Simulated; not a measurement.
# SrLa2Al2O7 (I4/mmm): melt, quench and glass

Aim: pack the atoms of SrLa2Al2O7 (I4/mmm) at random at 1.15 times the crystal's volume, melt them at 3300 K, quench, and relax to a glass.

All numbers below are computed with an electronic-structure code (DFT PBE, scalar-relativistic, plane waves, PAW).

1 further run of the same task is left out (set aside as unsound or not needed).

## (1) The structure to begin with

The cell holds 24 atoms (Al4La4O14Sr2): a = 6.978 Å, b = 6.978 Å, c = 6.978 Å, α = 90.00°, β = 90.00°, γ = 90.00°.

The coordinates of this cell stand in the input of its own run.

The host was relaxed before at PBE: a = 3.782 Å, b = 3.782 Å, c = 20.661 Å, α = 90.00°, β = 90.00°, γ = 90.00° (conventional cell), 12.313 Å³/atom.

## (2) Relaxing the overlaps of the random packing

input.yaml reads:

```yaml
crystal:
  lattice:
    - [6.9783349661, 0.0, 0.0]
    - [0.0, 6.9783349661, 0.0]
    - [0.0, 0.0, 6.9783349661]
  atoms:
    - { symbol: Al, position: [0.8347049234, 0.9469936645, 0.6948508491] }
    - { symbol: Al, position: [0.4944164987, 0.7034033315, 0.5165344976] }
    - { symbol: Al, position: [0.6101750389, 0.1122154533, 0.4219908309] }
    - { symbol: Al, position: [0.1072949508, 0.7419425849, 0.1930688738] }
    - { symbol: La, position: [0.316917664, 0.7780198533, 0.8292360953] }
    - { symbol: La, position: [0.8584016282, 0.4938864056, 0.5654774324] }
    - { symbol: La, position: [0.9197903137, 0.2530429728, 0.2564747425] }
    - { symbol: La, position: [0.5711949669, 0.212610556, 0.9278595126] }
    - { symbol: O, position: [0.5971685045, 0.5484790712, 0.8256732263] }
    - { symbol: O, position: [0.3968473087, 0.9332917088, 0.2148003606] }
    - { symbol: O, position: [0.1689843177, 0.4087891032, 0.5441037697] }
    - { symbol: O, position: [0.2386717541, 0.4734170816, 0.2038497821] }
    - { symbol: O, position: [0.9324674086, 0.2599406953, 0.6968421766] }
    - { symbol: O, position: [0.9919612893, 0.9956604084, 0.515702663] }
    - { symbol: O, position: [0.3229917765, 0.9387151703, 0.5660486091] }
    - { symbol: O, position: [0.8770499889, 0.7785514418, 0.9817393284] }
    - { symbol: O, position: [0.3009157371, 0.5139046723, 0.9185187973] }
    - { symbol: O, position: [0.0008664845, 0.4026463394, 0.9900424327] }
    - { symbol: O, position: [0.8720069775, 0.586712042, 0.2907606556] }
    - { symbol: O, position: [0.3887004403, 0.2320008261, 0.3540514806] }
    - { symbol: O, position: [0.5657619034, 0.3753226586, 0.5985521836] }
    - { symbol: O, position: [0.5702569662, 0.8178504381, 0.69467302] }
    - { symbol: Sr, position: [0.6196862424, 0.7065332505, 0.1194591257] }
    - { symbol: Sr, position: [0.200997836, 0.0848497759, 0.0446977817] }
basis:
  ecutwfc: 420
kpoints:
  mp_grid: { grid: [1, 1, 1] }
hamiltonian:
  xc: pbe
scf:
  occupations: { method: gaussian, width: 0.1 }
  convergence: { dr2_threshold: 0.0001 }
output:
  forces: true
  stress: false
  eigenvalues: true
relax:
  adjacent_minimum: "off"
  f_tol: 0.3
  max_steps: 10
```

The run is started by

```
dft run input.yaml --threads 8 --pin off --max-ram 14336MiB --backend cpu --events-out ev --progress --plain --runs-dir out
```

Standard output:

```text
Warning: scf.convergence.dr2_threshold = 1e-4 eV is looser than this run's default, which is 1e-7 eV or tighter. The error in the forces grows as the threshold's square root, so leave the key out unless less accurate forces are enough
Warning: RAYON_NUM_THREADS=8 ignored (pool sized by the plan → 8); use --threads N
Engine: dft, x86_64-unknown-linux-gnu
Pseudopotentials: kind: paw
Pseudopotential: Al, paw, valence charge 3, recommended cutoff 420 eV (normal), Al.paw
Pseudopotential: La, paw, valence charge 11, recommended cutoff 420 eV (normal), La.paw
Pseudopotential: O, paw, valence charge 6, recommended cutoff 420 eV (normal), O.paw
Pseudopotential: Sr, paw, valence charge 10, recommended cutoff 420 eV (normal), Sr.paw
Functional definition: PBE
  parameter kappa = 0.804
  parameter beta = 0.06672455060314922
  exchange = pbe_x(kappa = kappa, mu = beta*pi^2/3)
  correlation = pbe_c(beta = beta)
Crystal: 24 atoms, lattice volume = 339.825 Å³
Basis set: ecut = 420 eV, 6619 PW (Γ), exchange–correlation on 96×96×96 points (8 copies of the dense FFT grid, shifted against one another)
Bands: 104, of which v1, the nominal top of the filled ones, is band 80 counted from 1 (79 counted from 0)
Symmetry: 1 space group operations
Space group: P1 (ITA 1), of the structure as read, at distance tolerance 7.0e-5 Å
k-points: 1
Non-local potential: Al, projectors of the file, l = 0: 2, l = 1: 2, l = 2: 1
Non-local potential: La, projectors of the file, l = 0: 3, l = 1: 2, l = 2: 2, l = 3: 3
Non-local potential: O, projectors of the file, l = 0: 2, l = 1: 2, l = 2: 1
Non-local potential: Sr, projectors of the file, l = 0: 3, l = 1: 2, l = 2: 2
PAW form: soft (Blöchl's): semilocal exchange-correlation on the pseudo side does not see the compensation charge
PAW one-centre angular grid: Al, 110 points (default); XC on 64 Gauss nodes
PAW one-centre angular grid: La, 590 points (default); XC on 64 Gauss nodes
PAW one-centre angular grid: O, 110 points (default); XC on 64 Gauss nodes
PAW one-centre angular grid: Sr, 110 points (default); XC on 64 Gauss nodes
Initial density: superposition of atomic densities (neutral atoms: chi_scale 0, normalization atom), corrected by the library's trained network
Initial wavefunctions: pseudopotential atomic-orbital guess
Functional: x = pbe(κ = 0.804, μ = 0.2195149727645171), c = pbe(β = 0.06672455060314922)
SCF iter   1: F=—  HF=-42163.352700 eV  |F-HF|=—  |Δ(HF+E_count)|=         —  Δρ=2.11e-2  dr2=1.44e0  ethr=1.77e-3  ⟨swp⟩=7.0  Hψ=521  notcnv=0
preconditioner: auto → Resta (q_TF=auto, 2.406 Å⁻¹)  ε∞=6.2  [insulator: Δε(μ)=0.189 eV  Ē_g=10.743 eV  σ=0.100 eV  W_gap=0.82  n_scr=80 (ndim 8)  ℏωp=24.5 eV  f_vac=0.007  D(μ)=9.88/eV (n_scr^D=80)  ε∞_Penn≈6.2]
SCF iter   2: F=—  HF=-42163.218475 eV  |F-HF|=—  |Δ(HF+E_count)|=   1.34e-1  Δρ=9.00e-3  dr2=2.79e-1  ethr=9.01e-4  ⟨swp⟩=2.0  Hψ=121  notcnv=0  defer=5
SCF iter   3: F=—  HF=-42163.189046 eV  |F-HF|=—  |Δ(HF+E_count)|=   2.94e-2  Δρ=3.02e-3  dr2=4.16e-2  ethr=1.74e-4  ⟨swp⟩=2.0  Hψ=161  notcnv=0  defer=5
SCF iter   4: F=—  HF=-42163.186383 eV  |F-HF|=—  |Δ(HF+E_count)|=   2.66e-3  Δρ=1.12e-3  dr2=5.57e-3  ethr=2.60e-5  ⟨swp⟩=1.0  Hψ=104  notcnv=0  defer=12
SCF iter   5: F=—  HF=-42163.186469 eV  |F-HF|=—  |Δ(HF+E_count)|=   8.68e-5  Δρ=3.42e-4  dr2=5.60e-4  ethr=3.48e-6  ⟨swp⟩=2.0  Hψ=161  notcnv=0  defer=12
SCF iter   6: F=-42163.186530 eV  HF=-42163.186529 eV  |F-HF|=1.27e-6  |Δ(HF+E_count)|=   5.95e-5  Δρ=1.09e-4  dr2=4.60e-5  ethr=6.25e-8  ⟨swp⟩=11.0  Hψ=618  notcnv=0
SCF 1 converged in 6 iterations: F = -42163.186530 eV  dr2 = 4.60e-5
relax step   1: F+E_penalty+E_count = -42163.18653014 eV  Δ(F+E_penalty+E_count) = +0.000e0 eV  max|allowed force component| = 1.050e1 eV/Å  Δτ_max = 0.0000 Å  (6 SCF iters, accepted)
[... 10 lines left out ...]
relax step   2: F+E_penalty+E_count = -42171.88028951 eV  Δ(F+E_penalty+E_count) = -8.694e0 eV  max|allowed force component| = 7.977e0 eV/Å  Δτ_max = 0.1948 Å  (6 SCF iters, accepted)
[... 21 lines left out ...]
relax step   4: F+E_penalty+E_count = -42188.97002531 eV  Δ(F+E_penalty+E_count) = -7.187e0 eV  max|allowed force component| = 2.862e0 eV/Å  Δτ_max = 0.1943 Å  (9 SCF iters, accepted)
[... 1 line left out ...]
relax step   6: F+E_penalty+E_count = -42196.31651781 eV  Δ(F+E_penalty+E_count) = -3.360e0 eV  max|allowed force component| = 2.207e0 eV/Å  Δτ_max = 0.1976 Å  (9 SCF iters, accepted)
[... 1 line left out ...]
relax step   8: F+E_penalty+E_count = -42201.99603895 eV  Δ(F+E_penalty+E_count) = -2.557e0 eV  max|allowed force component| = 1.589e0 eV/Å  Δτ_max = 0.1935 Å  (12 SCF iters, accepted)
[... 29 lines left out ...]
relax step  10: F+E_penalty+E_count = -42205.06499594 eV  Δ(F+E_penalty+E_count) = -1.389e0 eV  max|allowed force component| = 1.418e0 eV/Å  Δτ_max = 0.2000 Å  (13 SCF iters, accepted)
Step failed. What follows is not a result of the run: it is the report of the last solve that finished, which converged after 13 SCF iterations.
Free energy (F): -42205.064996 eV
Harris-Foulkes:  -42205.065012 eV  (|F-HF|=1.64e-5)
Internal energy: -42204.954946 eV  (E = F + TS)
E sigma→0 (E₀):  -42205.009971 eV
Entropy (-TS):   -0.110050 eV (-4.585 meV/atom)
Fermi energy:    9.309344 eV
--- Per-component energies (eV) ---
  E_band       = -190.843514
  E_kinetic    = 3853.447101
  E_local      = -7760.542252  (includes V_loc(G=0)·N_el)
  E_nonlocal   = 1505.053310
  E_hartree    = 2720.413185
  E_xc         = -2115.975632
  E_vxc        = -2374.735045  (∫ρ·V_xc dr)
  E_paw        = -31142.254663  (= ΣΔE_a)
  E_vpaw       = -854.871157  (= ΣTr[D̂ρ^β])
  E_aug_tail   = 0.034199  (compensation charges beyond the density's cutoff)
  E_ewald      = -9265.130195
  E_smearing   = -0.110050  (= −TS)
  E_closure    = -0.000000  (closes the sum)
  Σ components = -42205.064996   (vs F -42205.064996, Δ=0.00e0)
--- Forces (eV/Å), atoms counted from 1 ---
  atom   1  Al     0.13981955     0.35550625    -0.45763810
  atom   2  Al    -1.35960509    -0.11545518     0.39424815
  atom   3  Al     0.25712230     0.13354147    -0.04240699
  atom   4  Al     0.21580299    -0.70287194     0.97574650
  atom   5  La    -0.21216933    -0.48125172     0.86772463
  atom   6  La     0.01071625    -0.34983761    -0.04816307
  atom   7  La     0.69087759     0.30272806    -0.20596563
  atom   8  La    -0.52873087     0.31400554    -0.33459800
  atom   9  O      0.18448667     0.19313131     0.30937526
  atom  10  O     -0.40101807     0.32024157     0.12023903
  atom  11  O      0.54747999     1.41847045    -0.24958066
  atom  12  O      0.39258231     0.28840285    -0.22131372
  atom  13  O      0.03204989     0.11536489    -0.60507684
  atom  14  O     -0.53328376     0.60336679    -0.28482246
  atom  15  O     -0.11668764     0.14818018    -0.19350978
  atom  16  O      0.02355160    -0.22461809    -0.07160857
  atom  17  O      0.38961757    -0.59050092    -0.61418214
  atom  18  O      0.33864275    -0.78316491     0.74634031
  atom  19  O     -0.19054754    -0.23204003     0.16825789
  atom  20  O      0.16418747    -0.70844841     0.49377135
  atom  21  O     -0.10715128     0.21076330     0.26964469
  atom  22  O     -0.15353653    -0.47093342    -1.06750391
  atom  23  Sr     0.52638540     0.39973627     0.06151411
  atom  24  Sr    -0.30751300    -0.14349472    -0.01197848
  max |Σ_I F_I| component: 3.08e-3 eV/Å
--- Band table (eV) ---
[... 1 line left out ...]
End of that report.
Error: geometry relaxation did not converge after 10 steps: max|allowed force component| = 1.42e0 eV/Å (threshold 3.0e-1). Raise `relax.max_steps` over both its present limit and 10, loosen `relax.f_tol`, or start from a geometry closer to equilibrium. Where this run's directory can be resumed (`checkpoint.write`), a resume goes on for up to `relax.max_steps` more
```

Run time: 12 s. Hardware: 8 threads of AMD EPYC 7B13 (Zen 3), shared host; peak memory 0.57 GiB.

Step by step:

```csv
step,energy from step 1 (eV/cell),largest force component (eV/Å)
1,0.0000,10.4957
2,-8.6938,7.9770
3,-18.5966,3.9563
4,-25.7835,2.8616
5,-29.7703,2.7275
6,-33.1300,2.2072
7,-36.2524,1.5704
8,-38.8095,1.5891
9,-40.4896,1.1750
10,-41.8785,1.4184
```

Step 1 is the start. The run ended unconverged after 10 steps.

The atom that moved most is O18, by 1.36 Å.

## (3) The hot run at 3300 K

input.yaml reads:

```yaml
crystal:
  lattice:
    - [6.9783349661, 0.0, 0.0]
    - [0.0, 6.9783349661, 0.0]
    - [0.0, 0.0, 6.9783349661]
  atoms:
    - { symbol: Al, position: [0.8835898577, 0.9630889077, 0.6432445593] }
    - { symbol: Al, position: [0.4547566168, 0.70917361, 0.4905739] }
    - { symbol: Al, position: [0.4812615067, 0.1158721964, 0.4666836739] }
    - { symbol: Al, position: [0.110050034, 0.7377559296, 0.3038008365] }
    - { symbol: La, position: [0.2972101526, 0.7076741119, 0.8627307272] }
    - { symbol: La, position: [0.8477343132, 0.5394408578, 0.6780713484] }
    - { symbol: La, position: [1.0340405032, 0.2909307177, 0.359041521] }
    - { symbol: La, position: [0.5921541485, 0.253926905, 0.9466397116] }
    - { symbol: O, position: [0.6106918084, 0.5738361686, 0.8921497793] }
    - { symbol: O, position: [0.2764936062, 0.8557496923, 0.1474318738] }
    - { symbol: O, position: [0.2088178637, 0.5491321381, 0.5626261879] }
    - { symbol: O, position: [0.238505318, 0.5141974436, 0.2343068953] }
    - { symbol: O, position: [0.9256147822, 0.2000498696, 0.7103995472] }
    - { symbol: O, position: [0.9825651869, 0.9435833952, 0.4075561024] }
    - { symbol: O, position: [0.3235935235, 0.9334643624, 0.55755879] }
    - { symbol: O, position: [0.9629357193, 0.8299567201, 0.8506321392] }
    - { symbol: O, position: [0.263322556, 0.4096505848, 0.8914550577] }
    - { symbol: O, position: [-0.1381007081, 0.3091581316, 1.0901622001] }
    - { symbol: O, position: [0.8789466298, 0.608994842, 0.3402314465] }
    - { symbol: O, position: [0.4543505027, 0.1673221486, 0.2252815332] }
    - { symbol: O, position: [0.5951882534, 0.3059279915, 0.5744447665] }
    - { symbol: O, position: [0.6495709968, 0.867575006, 0.6328115548] }
    - { symbol: Sr, position: [0.6934955148, 0.7824215986, 0.131408424] }
    - { symbol: Sr, position: [0.131442243, 0.1298961721, -0.0342343842] }
basis:
  ecutwfc: 420
kpoints:
  mp_grid: { grid: [1, 1, 1] }
hamiltonian:
  xc: pbe
scf:
  occupations: { method: gaussian, width: 0.1 }
  convergence: { dr2_threshold: 1.0e-06 }
output:
  forces: true
  stress: true
  eigenvalues: true
md:
  timestep: 2.0
  n_steps: 240
  ensemble: nvt_langevin
  friction: 0.04
  temperature: 3300
  initial_velocities: maxwell_boltzmann
  seed: 495316
```

The run is started by

```
dft run input.yaml --threads 8 --pin off --max-ram 14336MiB --backend cpu --events-out ev --progress --plain --runs-dir out
```

Standard output (excerpt; [...] marks lines left out):

```text
Warning: md: disabling space-group detection — thermal motion breaks the input geometry's symmetry, so no spatial operation reduces the k-mesh or symmetrises the density; time reversal is kept, so that k and −k are solved as one point where they differ and the mesh holds both, and exact [...]
Warning: scf.convergence.dr2_threshold = 1e-6 eV is looser than this run's default, which is 1e-7 eV or tighter. The error in the forces grows as the threshold's square root, so leave the key out unless less accurate forces are enough
Warning: output.stress: scf.convergence.dr2_threshold = 1e-6 eV is looser than the 2.4e-9 eV advised for a printed stress (1e-10 eV for each atom of the cell: 24). What an SCF threshold leaves in a stress goes as its square root, and in the free energy as the threshold itself, and one [...]
Warning: RAYON_NUM_THREADS=8 ignored (pool sized by the plan → 8); use --threads N
[...]
md step     0: t =     0.00 fs  T =  3162.5 K  F+E_penalty+E_count = -42205.06501045 eV  E_kin = 9.810834 eV  P_inst = 12.0073 GPa  (13 SCF iters)
[...]
md step     4: t =     8.00 fs  T =  2589.8 K  F+E_penalty+E_count = -42203.76327517 eV  E_kin = 8.034179 eV  P_inst = 14.1879 GPa  (14 SCF iters)
[...]
md step     8: t =    16.00 fs  T =  2800.9 K  F+E_penalty+E_count = -42201.92264844 eV  E_kin = 8.689198 eV  P_inst = 17.9188 GPa  (12 SCF iters)
[...]
md step    12: t =    24.00 fs  T =  3337.4 K  F+E_penalty+E_count = -42200.04773958 eV  E_kin = 10.353300 eV  P_inst = 21.4337 GPa  (14 SCF iters)
[...]
md step    14: t =    28.00 fs  T =  2390.1 K  F+E_penalty+E_count = -42199.94433956 eV  E_kin = 7.414711 eV  P_inst = 20.5255 GPa  (14 SCF iters)
md step    15: t =    30.00 fs  T =  2436.1 K  F+E_penalty+E_count = -42199.92064497 eV  E_kin = 7.557337 eV  P_inst = 20.7466 GPa  (15 SCF iters)
```

## (4) The log goes on: melt, thermostat set to 3300 K

Output, continued (excerpt; [...] marks lines left out):

```text
md step    16: t =    32.00 fs  T =  2138.2 K  F+E_penalty+E_count = -42199.98935480 eV  E_kin = 6.633076 eV  P_inst = 20.5800 GPa  (12 SCF iters)
[...]
md step    48: t =    96.00 fs  T =  3343.7 K  F+E_penalty+E_count = -42198.06917303 eV  E_kin = 10.373052 eV  P_inst = 14.6702 GPa  (10 SCF iters)
[...]
md step    80: t =   160.00 fs  T =  3890.3 K  F+E_penalty+E_count = -42202.06723805 eV  E_kin = 12.068642 eV  P_inst = 21.3629 GPa  (8 SCF iters)
[...]
md step   112: t =   224.00 fs  T =  3902.7 K  F+E_penalty+E_count = -42201.53663230 eV  E_kin = 12.107019 eV  P_inst = 14.6961 GPa  (7 SCF iters)
[...]
md step   144: t =   288.00 fs  T =  3703.2 K  F+E_penalty+E_count = -42203.43908401 eV  E_kin = 11.488297 eV  P_inst = 11.6213 GPa  (7 SCF iters)
md step   145: t =   290.00 fs  T =  3819.4 K  F+E_penalty+E_count = -42203.63714161 eV  E_kin = 11.848744 eV  P_inst = 11.8161 GPa  (7 SCF iters)
```

## (5) The log goes on: melt, thermostat set to 3300 K

The log, continued (excerpt; [...] marks lines left out):

```text
md step   146: t =   292.00 fs  T =  4280.8 K  F+E_penalty+E_count = -42203.83663991 eV  E_kin = 13.279973 eV  P_inst = 12.2722 GPa  (7 SCF iters)
[...]
md step   169: t =   338.00 fs  T =  3126.4 K  F+E_penalty+E_count = -42200.87673684 eV  E_kin = 9.698907 eV  P_inst = 13.5108 GPa  (7 SCF iters)
[...]
  atom   7  La    -4.89365082     1.96918938     1.53958603
  atom   8  La     1.80981358    -0.55194892     1.06103504
[...]
--- Stress (GPa, compression-positive) ---
       14.035863      -0.914265       1.020796
       -0.914254       9.869292       6.914354
        1.020792       6.914365       9.511127
  P = ⅓ Tr σ = 11.1388 GPa (111.388 kbar)
--- Band table (eV) ---
[...]
--- MD trajectory: 240 steps, t = 0.0 → 480.0 fs ---
  final state: T = 3439.4 K   F+E_penalty+E_count = -42202.96969589 eV   E_kin = 10.669913 eV
```

Run time: 3.7 min. Hardware: 8 threads of AMD EPYC 7B13 (Zen 3), shared host; peak memory 0.59 GiB.

## (6) What the atoms did

The trajectory, every 13 steps (energies from step 0); msd is the mean square displacement from the start, the centre of mass held:

```csv
time (fs),T (K),potential energy change (meV/atom),pressure (GPa),msd O (Å²),msd Al (Å²),msd La (Å²),msd Sr (Å²)
0.0,3162,0.0,12.0,0.000,0.000,0.000,0.000
26.0,2777,214.4,21.0,0.102,0.194,0.032,0.062
52.0,3079,209.7,17.6,0.226,0.365,0.063,0.119
78.0,2287,359.7,22.5,0.454,0.342,0.083,0.130
104.0,3675,289.9,13.1,0.621,0.335,0.034,0.159
130.0,2831,165.0,15.5,0.628,0.348,0.044,0.060
156.0,3691,145.8,20.8,0.538,0.572,0.064,0.057
182.0,3321,137.4,25.0,0.512,0.859,0.143,0.078
208.0,2864,191.1,13.7,0.745,0.802,0.195,0.156
234.0,3857,135.3,17.2,0.961,0.731,0.244,0.300
260.0,3052,-7.3,15.2,1.205,0.817,0.289,0.297
286.0,3785,72.1,11.4,1.402,0.980,0.436,0.263
312.0,3204,185.4,19.4,1.587,1.393,0.587,0.279
338.0,3126,174.5,13.5,1.648,1.133,0.640,0.351
364.0,4505,33.2,8.5,1.736,1.015,0.683,0.371
390.0,2838,35.4,5.2,1.765,1.412,0.763,0.631
416.0,3548,-62.7,7.9,1.568,1.325,0.831,0.505
442.0,2602,-12.4,7.6,1.448,1.330,0.947,0.480
468.0,3805,30.4,15.0,1.530,1.752,1.133,0.430
480.0,3439,87.3,14.5,1.574,1.870,1.212,0.452
```

time (fs), T (K) and a bar:
```
      0.0       3162 ##############
     20.0       3266 ################
     42.0       3039 ############
     62.0       3074 #############
     84.0       3503 ###################
    104.0       3675 #####################
    126.0       2959 ###########
    146.0       3179 ##############
    166.0       3744 ######################
    188.0       3116 #############
    208.0       2864 ##########
    230.0       3757 #######################
    250.0       2931 ###########
    272.0       3198 ###############
    292.0       4281 ##############################
    314.0       3168 ##############
    334.0       3027 ############
    354.0       3498 ###################
    376.0       3489 ###################
    396.0       3382 #################
    418.0       3799 #######################
    438.0       2181 
    460.0       3699 ######################
    480.0       3439 ##################
```

Pair distribution over the second half of the run:

```csv
r (Å),g O–O,g Al–O,g La–O
0.68,0.00,0.00,0.00
0.84,0.00,0.00,0.00
1.00,0.00,0.00,0.00
1.16,0.00,0.00,0.00
1.32,0.00,0.00,0.00
1.48,0.00,0.53,0.00
1.64,0.00,3.64,0.00
1.80,0.00,5.20,0.02
1.96,0.01,2.98,0.57
2.12,0.07,1.26,1.60
2.28,0.32,0.80,1.98
2.44,1.03,0.58,2.62
2.60,1.69,0.45,2.10
2.76,2.07,0.39,1.87
2.92,1.89,0.42,1.06
3.08,1.59,0.48,0.95
3.24,1.37,0.74,1.02
3.40,1.15,0.96,0.68
```

First peaks of g(r) (not always the tallest), and, where a minimum follows, the mean number of second-named atoms round a first-named one up to the next minimum:

```csv
pair,peak (Å),height,minimum (Å),neighbours
O–O,2.76,2.1,-,-
Al–O,1.72,5.3,2.84,4.9
La–O,2.44,2.6,-,-
```

(Part 1 of 4 ends here.)
